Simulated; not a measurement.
# GaN: two normal modes frozen in, part 2 of 3

Aim: map the energy of GaN (F-43m, No. 216; 4 atoms in the cell) over two coordinates, and find its wells, ridges and stiffness.

DFT PBE, scalar-relativistic, plane waves, PAW.

### 4 Reference cell: the relaxed cell repeated 2 times

input.yaml reads:

```yaml
crystal:
  lattice:
    - [0.0, -2.2743528144, -2.2743528144]
    - [0.0, 2.2743528144, -2.2743528144]
    - [4.5487056288, 0.0, 0.0]
  atoms:
    - { symbol: Ga, position: [0.5, 0.5, 0.5] }
    - { symbol: Ga, position: [0.0, 0.0, 0.0] }
    - { symbol: "N", position: [0.0, 0.5, 0.25] }
    - { symbol: "N", position: [0.5, 0.0, 0.75] }
basis:
  ecutwfc: 520.0
kpoints:
  mp_grid: { grid: [8, 8, 6] }
hamiltonian:
  xc: pbe
  pseudopotentials: { kind: paw, paw: { folder: soft_1 } }
scf:
  occupations: { method: gaussian, width: 0.05 }
output:
  forces: true
  stress: true
  eigenvalues: true
  write_density: true
  write_potential: true
  elf: true
  volumetric_format: npy
```

Command:

```bash
$ dft run input.yaml --threads 1 --pin off --max-ram 2048MiB --backend cpu --events-out ev --progress --plain --runs-dir out
```

The log of the run, cut to the lines that bear on the results:

```text
Warning: RAYON_NUM_THREADS=1 ignored (pool sized by the plan → 1); use --threads N
[...]
Pseudopotentials: kind: paw
Pseudopotential: Ga, paw, valence charge 13, recommended cutoff 420 eV (normal), <dir>
Pseudopotential: N, paw, valence charge 5, recommended cutoff 420 eV (normal), <dir>
Functional definition: PBE
[...]
Crystal: 4 atoms, lattice volume = 47.058 Å³
[...]
  atom   1  Ga     0.00000000     0.00000000     0.00000000
  atom   2  Ga     0.00000000     0.00000000     0.00000000
  atom   3  N      0.00000000    -0.00000000     0.00000000
  atom   4  N      0.00000000    -0.00000000     0.00000000
[...]
--- Stress (GPa, compression-positive) ---
       -0.004943       0.000000       0.000000
        0.000000       0.003972      -0.000000
       -0.000000       0.000000       0.003972
  P = ⅓ Tr σ = 0.0010 GPa (0.010 kbar)
--- Band table (eV; the first three rows and the last of 60) ---
[... band rows left out ...]
[...]
```

It took 18 s on 1 thread of Arm Neoverse N1, shared host; peak memory 0.36 GiB.

The maps below are laid out on this run's own conventional cell (a, b, c = 4.549, 4.549, 4.549 Å).

Density in a lattice plane of the grid's cell (edges 4.55 and 4.55 Å, at 0.000 of the third edge), which holds Ga.

Values in e/Å³, 12 rows by 12 columns:
```
11.76  3.36  0.52  0.21  0.11  0.06  0.05  0.06  0.11  0.21  0.52  3.36
 0.73  0.53  0.34  0.24  0.16  0.11  0.09  0.11  0.16  0.24  0.34  0.53
 0.20  0.21  0.24  0.26  0.24  0.21  0.20  0.21  0.24  0.26  0.24  0.21
 0.09  0.11  0.16  0.24  0.34  0.53  0.73  0.53  0.34  0.24  0.16  0.11
 0.04  0.06  0.10  0.21  0.53  3.31 11.31  3.31  0.53  0.21  0.10  0.06
 0.01  0.02  0.06  0.18  0.73 11.26 49.45 11.26  0.73  0.18  0.06  0.02
 0.04  0.06  0.10  0.21  0.53  3.31 11.31  3.31  0.53  0.21  0.10  0.06
 0.09  0.11  0.16  0.24  0.34  0.53  0.73  0.53  0.34  0.24  0.16  0.11
 0.20  0.21  0.24  0.26  0.24  0.21  0.20  0.21  0.24  0.26  0.24  0.21
 0.73  0.53  0.34  0.24  0.16  0.11  0.09  0.11  0.16  0.24  0.34  0.53
11.76  3.36  0.52  0.21  0.11  0.06  0.05  0.06  0.11  0.21  0.52  3.36
51.34 11.47  0.71  0.20  0.09  0.05  0.04  0.05  0.09  0.20  0.71 11.47
```
Columns run along the first of these edges and rows up along the second, over one cell in 12 and 12 even steps from the bottom left corner. Atoms in the plane (fractional): Ga at (0.50, 0.50), Ga at (0.00, 0.00).

ELF in the same plane.

Values, 12 rows by 12 columns:
```
0.03 0.08 0.21 0.21 0.13 0.05 0.02 0.05 0.13 0.21 0.21 0.08
0.19 0.22 0.27 0.40 0.30 0.13 0.08 0.13 0.30 0.40 0.27 0.22
0.16 0.21 0.40 0.49 0.40 0.21 0.16 0.21 0.40 0.49 0.40 0.21
0.08 0.13 0.30 0.40 0.27 0.21 0.20 0.21 0.27 0.40 0.30 0.13
0.02 0.05 0.13 0.21 0.22 0.08 0.03 0.08 0.22 0.21 0.13 0.05
0.00 0.01 0.06 0.15 0.18 0.01 0.19 0.01 0.18 0.15 0.06 0.01
0.02 0.05 0.13 0.21 0.22 0.08 0.03 0.08 0.22 0.21 0.13 0.05
0.08 0.13 0.30 0.40 0.27 0.21 0.20 0.21 0.27 0.40 0.30 0.13
0.16 0.21 0.40 0.49 0.40 0.21 0.16 0.21 0.40 0.49 0.40 0.21
0.19 0.22 0.27 0.40 0.30 0.13 0.08 0.13 0.30 0.40 0.27 0.22
0.03 0.08 0.21 0.21 0.13 0.05 0.02 0.05 0.13 0.21 0.21 0.08
0.34 0.01 0.19 0.16 0.08 0.02 0.02 0.02 0.08 0.16 0.19 0.01
```
Columns run along the first of these edges and rows up along the second, over one cell in 12 and 12 even steps from the bottom left corner. Atoms in the plane (fractional): Ga at (0.50, 0.50), Ga at (0.00, 0.00).

Both are smooth fields of the valence electrons: close to the nuclei they are not physical.

The highest ELF values outside the cores: 0.84 in the shell around N, 0.7 Å from N.

### 5 Variant: same input

Edit input.yaml of step 4 so:

```diff
@@ -21,7 +21,3 @@
   forces: true
+  eigenvalues: true
   stress: true
-  eigenvalues: true
-  write_density: true
-  write_potential: true
-  elf: true
-  volumetric_format: npy
```

Command:

```bash
$ dft run input.yaml --threads 1 --pin off --max-ram 2048MiB --backend cpu --events-out ev --progress --plain --runs-dir out
```

The log of the run, cut to the lines that bear on the results:

```text
Warning: RAYON_NUM_THREADS=1 ignored (pool sized by the plan → 1); use --threads N
[...]
[... 4 set-up lines as earlier in the session ...]
[...]
Crystal: 4 atoms, lattice volume = 47.058 Å³
[...]
  atom   1  Ga     0.00000000    -0.00000000     0.00000000
  atom   2  Ga     0.00000000    -0.00000000     0.00000000
  atom   3  N      0.00000000     0.00000000     0.00000000
  atom   4  N      0.00000000     0.00000000     0.00000000
[...]
--- Stress (GPa, compression-positive) ---
       -0.004944       0.000000      -0.000000
        0.000000       0.003972      -0.000000
        0.000000      -0.000000       0.003972
  P = ⅓ Tr σ = 0.0010 GPa (0.010 kbar)
--- Band table (eV; the first three rows and the last of 60) ---
[... band rows left out ...]
[...]
```

It took 16 s on 1 thread of Arm Neoverse N1, shared host; peak memory 0.36 GiB.

```tsv
run	ending	energy change	pressure (GPa)	gap (eV)	force (eV/Å)	cycles	time
step 4	converged	0	0.0	1.54	0.00	7	18 s
variant	converged	0.0 meV/atom	0.0	1.54	0.00	7	16 s
```

Energy and cycle count are those of the reference, so the change (incidental keys) left the result and the number of cycles as they were.

### 6 Zone-centre phonons by finite displacements

Edit input.yaml of step 4 so:

```diff
@@ -20,8 +20,8 @@
 output:
-  forces: true
-  stress: true
   eigenvalues: true
-  write_density: true
-  write_potential: true
-  elf: true
-  volumetric_format: npy
+phonons:
+  method: fd
+  supercell: [1, 1, 1]
+  amplitude: 0.02
+  eigenvectors: true
+  dielectric: false
```

Command:

```bash
$ dft run input.yaml --threads 1 --pin off --max-ram 2048MiB --backend cpu --events-out ev --progress --plain --runs-dir out
```

The log of the run, cut to the lines that bear on the results:

```text
Warning: RAYON_NUM_THREADS=1 ignored (pool sized by the plan → 1); use --threads N
[...]
[... 4 set-up lines as earlier in the session ...]
[...]
Crystal: 4 atoms, lattice volume = 47.058 Å³
[...]
  ASR residual: 6.930e-4 → 0.000e0 eV/Å²; symmetrization residual: 1.631e-4 eV/Å²
  largest component of a force at the reference: 4.5e-17 eV/Å
  ASR residual per site (eV/Å²): 6.93e-4 6.93e-4 4.95e-4 4.95e-4
  Γ frequencies (cm⁻¹): 0.00 0.00 0.00 184.90 184.90 331.49 516.16 516.16 516.35 576.39 576.39 647.91
  density of states and harmonic sums: on the 19×19×14 q-mesh, interpolated from the force constants of a 1×1×1 supercell (no non-analytic term)
  largest difference from the sums on the solved wave vectors: F 3.75e-1 eV, S 6.33e-4 and C_V 2.58e-4 eV/K
[...]
```

Wall time 1.7 min (1 thread of Arm Neoverse N1, shared host); peak memory 0.55 GiB.

The modes, lowest first (cm⁻¹, without the LO–TO term): 1: 0, 2: 0, 3: 0, 4: 185, 5: 185, 6: 331, 7: 516, 8: 516, 9: 516, 10: 576, 11: 576, 12: 648. The cell doubles the primitive one, so its zone centre also holds the primitive cell's point q = (0, 1/2, 1/2). Three modes near zero are the rigid translations.

### 7 Plan of the scan

The energy is mapped over two normal modes frozen in (zone-centre modes of the cell shown, which folds in the wave vector (0, 1/2, 1/2) of the primitive cell).

The axes are (1) amplitude of mode 4 (185 cm⁻¹), largest displacement: 7 values from −0.179 Å; (2) amplitude of mode 5 (185 cm⁻¹), largest displacement: 7 values from −0.179 Å.

Nothing else is relaxed (the cell and all other modes fixed). Energies count from the relaxed high-symmetry cell. Points are written as (first, second).

Displacement patterns for an amplitude of 1 (Å):

```tsv
atom	x1	y1	z1	x2	y2	z2
Ga1	0.000	0.000	1.000	0.000	1.000	0.000
Ga2	0.000	0.000	-1.000	0.000	-1.000	0.000
N3	0.000	0.570	0.000	0.000	0.000	0.570
N4	0.000	-0.570	0.000	0.000	0.000	-0.570
```

Below, 8 of the grid's runs; all are launched alike.

### 8 Grid point (−0.060 Å, −0.060 Å)

input.yaml reads:

```yaml
crystal:
  lattice:
    - [0.0, -2.2743528144, -2.2743528144]
    - [0.0, 2.2743528144, -2.2743528144]
    - [4.5487056288, 0.0, 0.0]
  atoms:
    - { symbol: Ga, position: [0.5262492255, 0.5, 0.5] }
    - { symbol: Ga, position: [-0.0262492255, 0.0, 0.0] }
    - { symbol: "N", position: [0.0149717883, 0.5, 0.25] }
    - { symbol: "N", position: [0.4850282117, 0.0, 0.75] }
basis:
  ecutwfc: 520.0
kpoints:
  mp_grid: { grid: [8, 8, 6] }
hamiltonian:
  xc: pbe
  pseudopotentials: { kind: paw, paw: { folder: soft_1 } }
scf:
  occupations: { method: gaussian, width: 0.05 }
output:
  forces: true
  stress: true
  eigenvalues: true
```

Command:

```bash
$ dft run input.yaml --threads 1 --pin off --max-ram 2048MiB --backend cpu --events-out ev --progress --plain --runs-dir out
```

The log of the run, cut to the lines that bear on the results:

```text
Warning: RAYON_NUM_THREADS=1 ignored (pool sized by the plan → 1); use --threads N
[...]
[... 4 set-up lines as earlier in the session ...]
[...]
Crystal: 4 atoms, lattice volume = 47.058 Å³
[...]
  atom   1  Ga     0.06706108     0.52332487     0.52332487
  atom   2  Ga     0.06706108    -0.52332487    -0.52332487
  atom   3  N     -0.06705662     0.06173536     0.06173536
  atom   4  N     -0.06705662    -0.06173536    -0.06173536
[...]
--- Stress (GPa, compression-positive) ---
        0.354271      -0.000000       0.000000
        0.000000      -0.222182       0.038504
        0.000000       0.038504      -0.222182
  P = ⅓ Tr σ = -0.0300 GPa (-0.300 kbar)
--- Band table (eV; the first three rows and the last of 100) ---
[... band rows left out ...]
[...]
```

Run time: 22 s. Hardware: 1 thread of Arm Neoverse N1, shared host; peak memory 0.4 GiB.

That is 0.067 eV from the zero.

### 9 The run at (−0.179 Å, −0.060 Å)

input.yaml reads:

```yaml
crystal:
  lattice:
    - [0.0, -2.2743528144, -2.2743528144]
    - [0.0, 2.2743528144, -2.2743528144]
    - [4.5487056288, 0.0, 0.0]
  atoms:
    - { symbol: Ga, position: [0.5524764668, 0.5262272413, 0.5] }
    - { symbol: Ga, position: [-0.0524764668, -0.0262272413, 0.0] }
    - { symbol: "N", position: [0.0299310374, 0.4850407509, 0.25] }
    - { symbol: "N", position: [0.4700689626, 0.0149592491, 0.75] }
basis:
  ecutwfc: 520.0
kpoints:
  mp_grid: { grid: [8, 8, 6] }
hamiltonian:
  xc: pbe
  pseudopotentials: { kind: paw, paw: { folder: soft_1 } }
scf:
  occupations: { method: gaussian, width: 0.05 }
output:
  forces: true
  stress: true
  eigenvalues: true
```

Command:

```bash
$ dft run input.yaml --threads 1 --pin off --max-ram 2048MiB --backend cpu --events-out ev --progress --plain --runs-dir out
```

The log of the run, cut to the lines that bear on the results:

```text
Warning: RAYON_NUM_THREADS=1 ignored (pool sized by the plan → 1); use --threads N
[...]
[... 4 set-up lines as earlier in the session ...]
[...]
Crystal: 4 atoms, lattice volume = 47.058 Å³
[...]
  atom   1  Ga     0.19322422     0.54114776     1.50968124
  atom   2  Ga     0.19322422    -0.54114776    -1.50968124
  atom   3  N     -0.19322154     0.21204997     0.06222979
  atom   4  N     -0.19322154    -0.21204997    -0.06222979
[...]
--- Stress (GPa, compression-positive) ---
        1.789538       0.000000       0.000000
        0.000000      -0.502634       0.058760
        0.000000       0.058760      -1.689836
  P = ⅓ Tr σ = -0.1343 GPa (-1.343 kbar)
--- Band table (eV; the first three rows and the last of 136) ---
[... band rows left out ...]
[...]
```

Run time: 31 s. Hardware: 1 thread of Arm Neoverse N1, shared host; peak memory 0.44 GiB.

Energy on the map's scale: 0.330 eV.

### 10 Grid point (−0.179 Å, −0.179 Å)

input.yaml reads:

```yaml
crystal:
  lattice:
    - [0.0, -2.2743528144, -2.2743528144]
    - [0.0, 2.2743528144, -2.2743528144]
    - [4.5487056288, 0.0, 0.0]
  atoms:
    - { symbol: Ga, position: [0.5787037081, 0.5, 0.5] }
    - { symbol: Ga, position: [-0.0787037081, 0.0, 0.0] }
    - { symbol: "N", position: [0.0448902865, 0.5, 0.25] }
    - { symbol: "N", position: [0.4551097135, 0.0, 0.75] }
basis:
  ecutwfc: 520.0
kpoints:
  mp_grid: { grid: [8, 8, 6] }
hamiltonian:
  xc: pbe
  pseudopotentials: { kind: paw, paw: { folder: soft_1 } }
scf:
  occupations: { method: gaussian, width: 0.05 }
output:
  forces: true
  stress: true
  eigenvalues: true
```

Command:

```bash
$ dft run input.yaml --threads 1 --pin off --max-ram 2048MiB --backend cpu --events-out ev --progress --plain --runs-dir out
```

The log of the run, cut to the lines that bear on the results:

```text
[...]
SCF converged after 7 iterations
Free energy (F): -8335.233493 eV
[...]
E sigma→0 (E₀):  -8335.233493 eV
Fermi energy:    9.970010 eV
[...]
--- Forces (eV/Å), atoms counted from 1 ---
  atom   1  Ga     0.55899958     1.55973912     1.55973912
  atom   2  Ga     0.55899958    -1.55973912    -1.55973912
  atom   3  N     -0.55899508     0.20289494     0.20289494
  atom   4  N     -0.55899508    -0.20289494    -0.20289494
[...]
--- Stress (GPa, compression-positive) ---
        3.387550       0.000000       0.000000
       -0.000000      -1.774792       0.042440
        0.000000       0.042440      -1.774792
  P = ⅓ Tr σ = -0.0540 GPa (-0.540 kbar)
--- Band table (eV; the first three rows and the last of 100) ---
[... band rows left out ...]
[...]
```

Run time: 22 s. Hardware: 1 thread of Arm Neoverse N1, shared host; peak memory 0.4 GiB.

Energy on the map's scale: 0.600 eV.

### 11 Variant: xc rpbe, mixing.algorithm msr1, mixing.beta 0.3, eigensolver.kind davidson, ecutwfc left out

Edit input.yaml of step 10 so:

```diff
@@ -10,4 +10,2 @@
     - { symbol: "N", position: [0.4551097135, 0.0, 0.75] }
-basis:
-  ecutwfc: 520.0
 kpoints:
@@ -15,3 +13,3 @@
 hamiltonian:
-  xc: pbe
+  xc: rpbe
   pseudopotentials: { kind: paw, paw: { folder: soft_1 } }
@@ -19,5 +17,7 @@
   occupations: { method: gaussian, width: 0.05 }
+  mixing: { algorithm: msr1, beta: 0.3 }
+  eigensolver: { kind: davidson }
 output:
   forces: true
+  eigenvalues: true
   stress: true
-  eigenvalues: true
```

Command:

```bash
$ dft run input.yaml --threads 1 --pin off --max-ram 2048MiB --backend cpu --events-out ev --progress --plain --runs-dir out
```

The log of the run, cut to the lines that bear on the results:

```text
Warning: RAYON_NUM_THREADS=1 ignored (pool sized by the plan → 1); use --threads N
[...]
[... 3 set-up lines as earlier in the session ...]
Functional definition: RPBE
[...]
Crystal: 4 atoms, lattice volume = 47.058 Å³
[...]
--- Stress (GPa, compression-positive) ---
        7.380211      -0.000000       0.000000
       -0.000000       2.170973       0.198859
        0.000000       0.198859       2.170973
  P = ⅓ Tr σ = 3.9074 GPa (39.074 kbar)
--- Band table (eV; the first three rows and the last of 100) ---
  k-point 0: bands = ["-6.4216", "-5.3834", "-4.2133", "-4.1931", "-4.1909", "-4.1021", "-3.9448", "-3.9216", "-3.8954", "-3.8749", "-3.8713", "-2.2989", "3.4803", "6.8736", "6.9266", "9.1288", "9.3845", "9.5236", "10.7285", "12.3654", "15.9530"]
[...]
```

Wall time 31 s (1 thread of Arm Neoverse N1, shared host); peak memory 0.34 GiB.

```tsv
run	ending	energy change	pressure (GPa)	gap (eV)	force (eV/Å)	cycles	time
step 10	converged	-	-0.1	1.17	2.28	7	22 s
variant	converged	not comparable	3.9	1.20	2.28	9	31 s
```

A change of functional puts the total energy on another scale; the pressure goes from -0.1 to 3.9 GPa and the gap on the mesh goes from 1.17 to 1.20 eV. The cutoff changed too.

### 12 Point (−0.179 Å, −0.119 Å)

input.yaml reads:

```yaml
crystal:
  lattice:
    - [0.0, -2.2743528144, -2.2743528144]
    - [0.0, 2.2743528144, -2.2743528144]
    - [4.5487056288, 0.0, 0.0]
  atoms:
    - { symbol: Ga, position: [0.5655790953, 0.5131246128, 0.5] }
    - { symbol: Ga, position: [-0.0655790953, -0.0131246128, 0.0] }
    - { symbol: "N", position: [0.0374043923, 0.4925141059, 0.25] }
    - { symbol: "N", position: [0.4625956077, 0.0074858941, 0.75] }
basis:
  ecutwfc: 520.0
kpoints:
  mp_grid: { grid: [8, 8, 6] }
hamiltonian:
  xc: pbe
  pseudopotentials: { kind: paw, paw: { folder: soft_1 } }
scf:
  occupations: { method: gaussian, width: 0.05 }
output:
  forces: true
  stress: true
  eigenvalues: true
  write_density: true
  write_potential: true
  elf: true
  volumetric_format: npy
```

Command:

```bash
$ dft run input.yaml --threads 1 --pin off --max-ram 2048MiB --backend cpu --events-out ev --progress --plain --runs-dir out
```

The log of the run, cut to the lines that bear on the results:

```text
[...]
SCF converged after 7 iterations
Free energy (F): -8335.401822 eV
[...]
E sigma→0 (E₀):  -8335.401822 eV
Fermi energy:    9.971624 eV
[...]
--- Forces (eV/Å), atoms counted from 1 ---
  atom   1  Ga     0.38104213     1.06545633     1.52975941
  atom   2  Ga     0.38104213    -1.06545633    -1.52975941
  atom   3  N     -0.38103768     0.20801151     0.12842531
  atom   4  N     -0.38103768    -0.20801151    -0.12842531
[...]
--- Stress (GPa, compression-positive) ---
        2.393165       0.000000       0.000000
        0.000000      -0.990158       0.083717
        0.000000       0.083717      -1.715324
  P = ⅓ Tr σ = -0.1041 GPa (-1.041 kbar)
--- Band table (eV; the first three rows and the last of 136) ---
[... band rows left out ...]
[...]
```

It took 41 s on 1 thread of Arm Neoverse N1, shared host; peak memory 0.43 GiB.

Density in a lattice plane of the grid's cell (edges 3.22 and 4.55 Å, at 0.007 of the third edge), which holds Ga and N.

Ten even steps from ' ' (0.04 e/Å³) to '@' (46.73 e/Å³):
```
--..                      ..==++
..                          ....
                                
                                
                                
                                
                                
                                
                                
                                
                                
                                
                                
                                
                                
                                
                                
..                          ....
--..                      ..==++
**..                      ::**@@
```
Columns run along the first of these edges and rows up along the second, over one cell in 16 and 20 even steps from the bottom left corner. Atoms in the plane (fractional): Ga at (0.93, 0.00), N at (0.46, 0.75).

ELF in the same plane.

Values, 12 rows by 8 columns:
```
0.04 0.19 0.47 0.78 0.79 0.60 0.23 0.04
0.19 0.30 0.81 0.74 0.61 0.81 0.45 0.21
0.16 0.50 0.83 0.44 0.14 0.70 0.61 0.23
0.09 0.41 0.77 0.70 0.60 0.73 0.52 0.16
0.03 0.17 0.54 0.75 0.78 0.65 0.33 0.07
0.02 0.04 0.17 0.41 0.48 0.34 0.13 0.04
0.03 0.02 0.04 0.10 0.15 0.11 0.06 0.04
0.08 0.06 0.04 0.04 0.05 0.06 0.07 0.09
0.17 0.14 0.07 0.03 0.04 0.08 0.14 0.17
0.20 0.19 0.13 0.06 0.06 0.15 0.21 0.20
0.04 0.18 0.16 0.13 0.17 0.21 0.19 0.04
0.01 0.12 0.21 0.40 0.47 0.30 0.13 0.03
```
Columns run along the first of these edges and rows up along the second, over one cell in 8 and 12 even steps from the bottom left corner. Atoms in the plane (fractional): Ga at (0.93, 0.00), N at (0.46, 0.75).

Both are smooth fields of the valence electrons: close to the nuclei they are not physical.

Outside the cores ELF peaks at 0.86 on the N–Ga line, 0.7 Å from N; 0.86 in the shell around N, 0.6 Å from N.

On the map this point reads 0.432 eV.

### 13 Grid point (−0.119 Å, −0.060 Å)

input.yaml reads:

```yaml
crystal:
  lattice:
    - [0.0, -2.2743528144, -2.2743528144]
    - [0.0, 2.2743528144, -2.2743528144]
    - [4.5487056288, 0.0, 0.0]
  atoms:
    - { symbol: Ga, position: [0.539351854, 0.5131026285, 0.5] }
    - { symbol: Ga, position: [-0.039351854, -0.0131026285, 0.0] }
    - { symbol: "N", position: [0.0224451432, 0.492526645, 0.25] }
    - { symbol: "N", position: [0.4775548568, 0.007473355, 0.75] }
basis:
  ecutwfc: 520.0
kpoints:
  mp_grid: { grid: [8, 8, 6] }
hamiltonian:
  xc: pbe
  pseudopotentials: { kind: paw, paw: { folder: soft_1 } }
scf:
  occupations: { method: gaussian, width: 0.05 }
output:
  forces: true
  stress: true
  eigenvalues: true
```

Command:

```bash
$ dft run input.yaml --threads 1 --pin off --max-ram 2048MiB --backend cpu --events-out ev --progress --plain --runs-dir out
```

The log of the run, cut to the lines that bear on the results:

```text
[...]
SCF converged after 7 iterations
Free energy (F): -8335.667839 eV
[...]
E sigma→0 (E₀):  -8335.667839 eV
Fermi energy:    9.982766 eV
[...]
--- Forces (eV/Å), atoms counted from 1 ---
  atom   1  Ga     0.13204442     0.53052042     1.03065780
  atom   2  Ga     0.13204442    -0.53052042    -1.03065780
  atom   3  N     -0.13203904     0.13016269     0.06173653
  atom   4  N     -0.13203904    -0.13016269    -0.06173653
[...]
--- Stress (GPa, compression-positive) ---
        0.894202       0.000000       0.000000
        0.000000      -0.318676       0.062599
        0.000000       0.062599      -0.787450
  P = ⅓ Tr σ = -0.0706 GPa (-0.706 kbar)
--- Band table (eV; the first three rows and the last of 136) ---
[... band rows left out ...]
[...]
```

Wall time 30 s (1 thread of Arm Neoverse N1, shared host); peak memory 0.44 GiB.

On the map this point reads 0.166 eV.

[end of part 2 of 3]
